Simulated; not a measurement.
# Hf5Re24: a trial structure relaxed, part 3 of 3

Aim: relax Hf5Re24 from this start, structure listed in a database for this formula (I-43m, No. 217), and see where it ends.

DFT PBE, scalar-relativistic, plane waves, PAW.

### Step 4. Changing settings: hubbard.sites [{species: Re, l: d, u_eff: 8.0}], hubbard.double_counting fll

Input file input.yaml:

```yaml
crystal:
  lattice:
    - [-4.8825818334, 4.8825818334, 4.8825818334]
    - [4.8825818334, -4.8825818334, 4.8825818334]
    - [4.8825818334, 4.8825818334, -4.8825818334]
  atoms:
    - { symbol: Hf, position: [0.0, 0.6288130546, 0.0] }
    - { symbol: Hf, position: [0.0, 0.0, 0.0] }
    - { symbol: Hf, position: [0.3711869454, 0.3711869454, 0.3711869454] }
    - { symbol: Hf, position: [0.6288130546, 0.0, 0.0] }
    - { symbol: Hf, position: [0.0, 0.0, 0.6288130546] }
    - { symbol: Re, position: [0.6040749878, 0.6040749878, 0.2808884203] }
    - { symbol: Re, position: [0.8062266356, 0.8062266356, 0.1822740483] }
    - { symbol: Re, position: [0.8062266356, 0.1822740483, 0.8062266356] }
    - { symbol: Re, position: [0.2808884203, 0.6040749878, 0.6040749878] }
    - { symbol: Re, position: [0.0, 0.6768134325, 0.3959250122] }
    - { symbol: Re, position: [0.3231865675, 0.7191115797, 0.3231865675] }
    - { symbol: Re, position: [0.6768134325, 0.0, 0.3959250122] }
    - { symbol: Re, position: [0.6239525873, 0.8177259517, 0.6239525873] }
    - { symbol: Re, position: [0.3231865675, 0.3231865675, 0.7191115797] }
    - { symbol: Re, position: [0.3760474127, 0.1937733644, 0.0] }
    - { symbol: Re, position: [0.3959250122, 0.0, 0.6768134325] }
    - { symbol: Re, position: [0.0, 0.3959250122, 0.6768134325] }
    - { symbol: Re, position: [0.3760474127, 0.0, 0.1937733644] }
    - { symbol: Re, position: [0.6239525873, 0.6239525873, 0.8177259517] }
    - { symbol: Re, position: [0.3959250122, 0.6768134325, 0.0] }
    - { symbol: Re, position: [0.8177259517, 0.6239525873, 0.6239525873] }
    - { symbol: Re, position: [0.0, 0.3760474127, 0.1937733644] }
    - { symbol: Re, position: [0.0, 0.1937733644, 0.3760474127] }
    - { symbol: Re, position: [0.6768134325, 0.3959250122, 0.0] }
    - { symbol: Re, position: [0.1822740483, 0.8062266356, 0.8062266356] }
    - { symbol: Re, position: [0.6040749878, 0.2808884203, 0.6040749878] }
    - { symbol: Re, position: [0.7191115797, 0.3231865675, 0.3231865675] }
    - { symbol: Re, position: [0.1937733644, 0.3760474127, 0.0] }
    - { symbol: Re, position: [0.1937733644, 0.0, 0.3760474127] }
basis:
  ecutwfc: 420
kpoints:
  mp_grid: { grid: [6, 6, 6] }
hamiltonian:
  xc: pbe
  hubbard: { sites: [{ species: Re, l: d, u_eff: 8.0 }], double_counting: fll }
scf:
  occupations: { method: gaussian, width: 0.1 }
output:
  forces: true
  eigenvalues: true
  stress: true
```

Run with:

```bash
dft run input.yaml --threads 4 --pin off --max-ram 10240MiB --backend cpu --events-out ev --progress --plain --runs-dir out
```

Output, shortened:

```text
Warning: RAYON_NUM_THREADS=4 ignored (pool sized by the plan → 4); use --threads N
Hf: projections on atomic orbitals take those of the free atom [Kr 4d10] 4f14 5s2 5p6 5d2 6s2, of charge +0.00 (hamiltonian.pseudopotentials.projection_atoms); the dataset's partial waves leave at most 4.9e-5 of an orbital's norm unspanned inside its sphere
[...]
  atom   5  Hf    -0.13008502    -0.13008502     0.13008502
  atom   6  Re    -0.11654683    -0.11654683    -0.37225546
  atom   7  Re     0.66229547     0.66229547     0.68411535
  atom   8  Re     0.66229547     0.68411535     0.66229547
[...]
--- Stress (GPa, compression-positive) ---
        3.255307       0.000000      -0.000000
        0.000000       3.255307      -0.000000
        0.000000      -0.000000       3.255307
  P = ⅓ Tr σ = 3.2553 GPa (32.553 kbar)
--- Band table (eV; the first three rows and the last of 16) ---
[...]
Occupation matrices written to <dir>
```

Run time: 5.8 min. Hardware: 4 threads of Arm Neoverse V2, shared host; peak memory 4.5 GiB.

| run | ending | energy change | pressure (GPa) | gap (eV) | force (eV/Å) | cycles | time |
| --- | --- | --- | --- | --- | --- | --- | --- |
| step 3 | converged | 0 | 0.0 | 0.00 | 0.00 | - | 14 min |
| variant | converged | +7.82 eV/atom (U changed: no physical gain or loss) | 3.3 | 0.00 | 1.16 | 27 | 5.8 min |

Changing the Hubbard U moves the energy by +7.82 eV/atom, and the pressure goes from 0.0 to 3.3 GPa and the largest force goes from 0.00 to 1.16 eV/Å. The U term adds an energy of its own, so the shift says nothing about which run is better.

### Step 5. Results

The summary covers parts 1 to 3. Changes of volume or cell count from the first structure of part 1.

Formation energies count from the elements, computed with the same settings in runs not shown here.

| quantity | value |
| --- | --- |
| cell (conventional) | a = 9.765 Å, b = 9.765 Å, c = 9.765 Å, α = 90.00°, β = 90.00°, γ = 90.00° |
| space group | I-43m (No. 217) |
| volume | 16.06 Å³/atom |
| gap on the mesh | none (metal) |
| formation energy from the elements | -0.246 eV/atom |

**Reading.** The space group stayed I-43m, and from the first guess the volume went from 15.88 to 16.06 Å³/atom. With -0.25 eV/atom it lies under the elements, which doesn't yet make it stable against other compounds of them. The runs treat Hf, Re without spin-orbit coupling.
